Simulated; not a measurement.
# AlGaHCl (quintet): one geometry, many settings

What do other methods and options give for AlGaHCl (quintet) at this geometry, and how long do they take?

The runs use an electronic-structure code, Gaussian basis; the settings change from run to run.

24 further runs of the same task are left out: 1 for a known fault of the program, 11 that didn't finish, 12 set aside as unsound or not needed.

## (1) The geometry

The geometry is a PBE0/def2-TZVP stationary point (not a proven minimum) of the parent state, kept for this charge and spin. No spin-orbit coupling is included. The filled d shell of Ga may be among the frozen orbitals whatever the setting's name suggests; the logs give the count.

4 atoms, charge 0, spin multiplicity 5.

Atoms are counted from 1 here; the program's logs count them from 0.

Bond lengths: Al1–Ga2 2.481 Å, Ga2–Cl3 2.167 Å, Ga2–H4 1.565 Å. Angles: Al1–Ga2–Cl3 111.1°, Al1–Ga2–H4 129.5°, Cl3–Ga2–H4 119.4°.

## (2) HF/cc-pVDZ

Contents of in.yaml:

```yaml
crystal:
  periodic: [false, false, false]
  atoms:
    - {symbol: Al, position_ang: [0.000000, -0.731650, 2.134388]}
    - {symbol: Ga, position_ang: [0.000000, 0.600560, 0.041906]}
    - {symbol: Cl, position_ang: [0.000000, -0.685503, -1.702572]}
    - {symbol: H, position_ang: [0.000000, 2.154230, -0.148441]}
basis:
  gaussian: {orbitals: cc-pVDZ}
magnetization: {spin_polarized: true, initial_magnetization: 4}
hamiltonian: {xc: hf}
scf: {lower_state_search: off}
output: {orbitals: {seedname: orbitals}}
```

The run is started by

```bash
dft run in.yaml --threads 1 --pin off --events-out ev --progress --plain --max-ram 2393MiB
```

Log:

```text
Functional definition: HF
  name "HF"
  cite "Fock, Z. Phys. 61, 126 (1930) doi:10.1007/BF01340294"
  parent pbe
  exchange = exact_x
  correlation = 0
these checks for a lower state are left out or cut short: stability, starts, cluster_reference, orbital_swaps, neighbouring_geometries, increment
742 factors; integrals over basis functions are off by at most 8.6e-4 eV
mean field evaluation 1: about -71429.9470 eV, gradient 8.8e0 eV
mean field evaluation 2: about -71429.9556 eV, gradient 8.8e0 eV
mean field evaluation 4: about -71431.5974 eV, gradient 2.7e0 eV
mean field evaluation 8: about -71431.7084 eV, gradient 2.0e0 eV
mean field evaluation 16: about -71433.2198 eV, gradient 3.0e-6 eV
mean field -71433.21980383 eV, -2625.1224086152 hartree, gradient 2.1e-6 eV, S^2 6.008139; 0 other end points of the search recorded, 0 dependent functions left out
reference -71433.21980383 eV, -2625.1224086152 hartree; 33, 29 occupied and 35, 39 virtual orbitals, 742 factors
Total energy: -71433.21980383 eV, -2625.1224086152 hartree
Checks for a lower state left out: stability, starts, cluster_reference, orbital_swaps, neighbouring_geometries, increment
```

Run time: 1.3 s. Hardware: 1 thread of Arm Neoverse V2, shared host.

From the report: ⟨S²⟩ of the determinant 6.008 (pure quintet: 6.00).

## (3) CISD/STO-3G

Contents of in.yaml:

```yaml
crystal:
  periodic: [false, false, false]
  atoms:
    - {symbol: Al, position_ang: [0.000000, -0.731650, 2.134388]}
    - {symbol: Ga, position_ang: [0.000000, 0.600560, 0.041906]}
    - {symbol: Cl, position_ang: [0.000000, -0.685503, -1.702572]}
    - {symbol: H, position_ang: [0.000000, 2.154230, -0.148441]}
basis:
  gaussian: {orbitals: STO-3G, fitting: {mean_field: def2-universal-jkfit}}
magnetization: {spin_polarized: false, initial_magnetization: 4}
correlation: {active_space: {ras: {orbitals: [5, 4, 4], electrons: 14, max_holes: 2, max_particles: 2}, fixed_orbitals: true}}
```

Launched as before.

Log (excerpt; [...] marks lines left out):

```text
Functional definition: HF
  name "HF"
  cite "Fock, Z. Phys. 61, 126 (1930) doi:10.1007/BF01340294"
  parent pbe
[...]
540 factors; integrals over basis functions are off by at most 1.6e-2 eV
[...]
mean field -70616.38078139 eV, -2595.1041282141 hartree, gradient 8.6e-7 eV, S^2 6.000000; 23 other end points of the search recorded, 0 dependent functions left out
reference -70616.38078139 eV, -2595.1041282141 hartree; 33, 29 occupied and 4, 8 virtual orbitals, 540 factors
state -70617.74584878 eV, -2595.1542935155 hartree
Total energy: -70617.74584878 eV, -2595.1542935155 hartree
```

Run time: 11 s. Hardware: 1 thread of Arm Neoverse V2, shared host.

From the report: 5,429 determinants.

## (4) MRCISD+Q(4,6)/STO-3G

Contents of in.yaml:

```yaml
crystal:
  periodic: [false, false, false]
  atoms:
    - {symbol: Al, position_ang: [0.000000, -0.731650, 2.134388]}
    - {symbol: Ga, position_ang: [0.000000, 0.600560, 0.041906]}
    - {symbol: Cl, position_ang: [0.000000, -0.685503, -1.702572]}
    - {symbol: H, position_ang: [0.000000, 2.154230, -0.148441]}
basis:
  gaussian: {orbitals: STO-3G}
magnetization: {spin_polarized: false, initial_magnetization: 4}
correlation: {method: fic_mrcisd_q, electrons: outside_noble_gas, active_space: {window: {electrons: 4, orbitals: 6}}}
scf: {lower_state_search: off}
```

Launched as before.

Log (excerpt; [...] marks lines left out):

```text
Functional definition: HF
  name "HF"
  cite "Fock, Z. Phys. 61, 126 (1930) doi:10.1007/BF01340294"
  parent pbe
[...]
378 factors; integrals over basis functions are off by at most 1.2e-4 eV
[...]
mean field -70616.32078514 eV, -2595.1019233927 hartree, gradient 1.7e-6 eV, S^2 6.000000; 0 other end points of the search recorded, 0 dependent functions left out
reference -70616.32078514 eV, -2595.1019233927 hartree; 33, 29 occupied and 4, 8 virtual orbitals, 378 factors
state -70616.38285766 eV, -2595.1042045156 hartree
contracted CI cycle   1: correlation 0.00000000 eV, 0.0000000000 hartree, residual 6.17e0 eV
contracted CI cycle   2: correlation -1.27843888 eV, -0.0469817622 hartree, residual 1.44e0 eV
contracted CI cycle   3: correlation -1.35961697 eV, -0.0499650021 hartree, residual 4.71e-1 eV
contracted CI cycle   4: correlation -1.36827641 eV, -0.0502832308 hartree, residual 1.81e-1 eV
contracted CI cycle   5: correlation -1.36941634 eV, -0.0503251222 hartree, residual 7.19e-2 eV
contracted CI cycle   6: correlation -1.36959238 eV, -0.0503315914 hartree, residual 2.57e-2 eV
contracted CI cycle   7: correlation -1.36961609 eV, -0.0503324628 hartree, residual 1.04e-2 eV
contracted CI cycle   8: correlation -1.36961972 eV, -0.0503325963 hartree, residual 3.76e-3 eV
contracted CI cycle   9: correlation -1.36962026 eV, -0.0503326161 hartree, residual 1.65e-3 eV
state -70616.38285766 eV, -2595.1042045156 hartree; corrected -70617.83813971 eV, -2595.1576851444 hartree
Total energy: -70617.83813971 eV, -2595.1576851444 hartree
Checks for a lower state left out: stability, starts, cluster_reference, orbital_swaps, neighbouring_geometries, increment
```

It took 2 s on 1 thread of Arm Neoverse V2, shared host.

From the report: 7 determinants; active occupations 1.00, 1.00, 1.00, 1.00, 0.00, 0.00.

## (5) HF/cc-pVDZ

Contents of in.yaml:

```yaml
crystal:
  periodic: [false, false, false]
  atoms:
    - {symbol: Al, position_ang: [0.000000, -0.731650, 2.134388]}
    - {symbol: Ga, position_ang: [0.000000, 0.600560, 0.041906]}
    - {symbol: Cl, position_ang: [0.000000, -0.685503, -1.702572]}
    - {symbol: H, position_ang: [0.000000, 2.154230, -0.148441]}
basis:
  gaussian: {orbitals: cc-pVDZ}
magnetization: {spin_polarized: true, initial_magnetization: 4}
hamiltonian: {xc: hf}
accuracy: high
output: {orbitals: {seedname: orbitals}}
```

The command is unchanged.

Log:

```text
Functional definition: HF
  name "HF"
  cite "Fock, Z. Phys. 61, 126 (1930) doi:10.1007/BF01340294"
  parent pbe
  exchange = exact_x
  correlation = 0
1460 factors; integrals over basis functions are off by at most 4.5e-9 eV
mean field evaluation 1: about -71429.9439 eV, gradient 8.8e0 eV
mean field evaluation 2: about -71429.9555 eV, gradient 8.8e0 eV
mean field evaluation 4: about -71431.5979 eV, gradient 2.7e0 eV
mean field evaluation 8: about -71431.7118 eV, gradient 2.0e0 eV
mean field evaluation 16: about -71433.2201 eV, gradient 4.6e-6 eV
mean field evaluation 32: about -71430.9825 eV, gradient 1.1e0 eV
mean field -71433.22011503 eV, -2625.1224200518 hartree, gradient 1.1e-8 eV, S^2 6.008139; 0 other end points of the search recorded, 0 dependent functions left out
reference -71433.22011503 eV, -2625.1224200518 hartree; 33, 29 occupied and 35, 39 virtual orbitals, 1460 factors
Total energy: -71433.22011503 eV, -2625.1224200518 hartree
```

It took 4.1 s on 1 thread of Arm Neoverse V2, shared host.

From the report: ⟨S²⟩ of the determinant 6.008 (pure quintet: 6.00).

## (6) MP2 on UHF/6-31G

in.yaml, as its differences from that of step 5:

```diff
@@ -8,6 +8,5 @@
 basis:
-  gaussian: {orbitals: cc-pVDZ}
+  gaussian: {orbitals: 6-31G}
 magnetization: {spin_polarized: true, initial_magnetization: 4}
-hamiltonian: {xc: hf}
-accuracy: high
-output: {orbitals: {seedname: orbitals}}
+correlation: {method: mp2, electrons: outside_noble_gas}
+scf: {lower_state_search: light}
```

Launched as before.

Log (excerpt; [...] marks lines left out):

```text
Functional definition: HF
  name "HF"
  cite "Fock, Z. Phys. 61, 126 (1930) doi:10.1007/BF01340294"
  parent pbe
[...]
563 factors; integrals over basis functions are off by at most 6.5e-4 eV
[...]
mean field -71423.17103106 eV, -2624.7531230272 hartree, gradient 2.3e-6 eV, S^2 6.008022; 6 other end points of the search recorded, 0 dependent functions left out
24 core orbitals not correlated: weight in the atoms' cores, before any rotation towards them, 0.973 or more for the frozen orbitals, at most 0.027 for the correlated occupied ones
reference -71423.17103106 eV, -2624.7531230272 hartree; 9, 5 occupied and 24, 28 virtual orbitals, 563 factors
second order -2.14997493 eV of doubles, -0.00000000 eV of singles
Total energy: -71425.32100599 eV, -2624.8321331485 hartree
```

Run time: 3.5 s. Hardware: 1 thread of Arm Neoverse V2, shared host.

From the report: ⟨S²⟩ of the determinant 6.008 (pure quintet: 6.00).

[end of part 1 of 2]
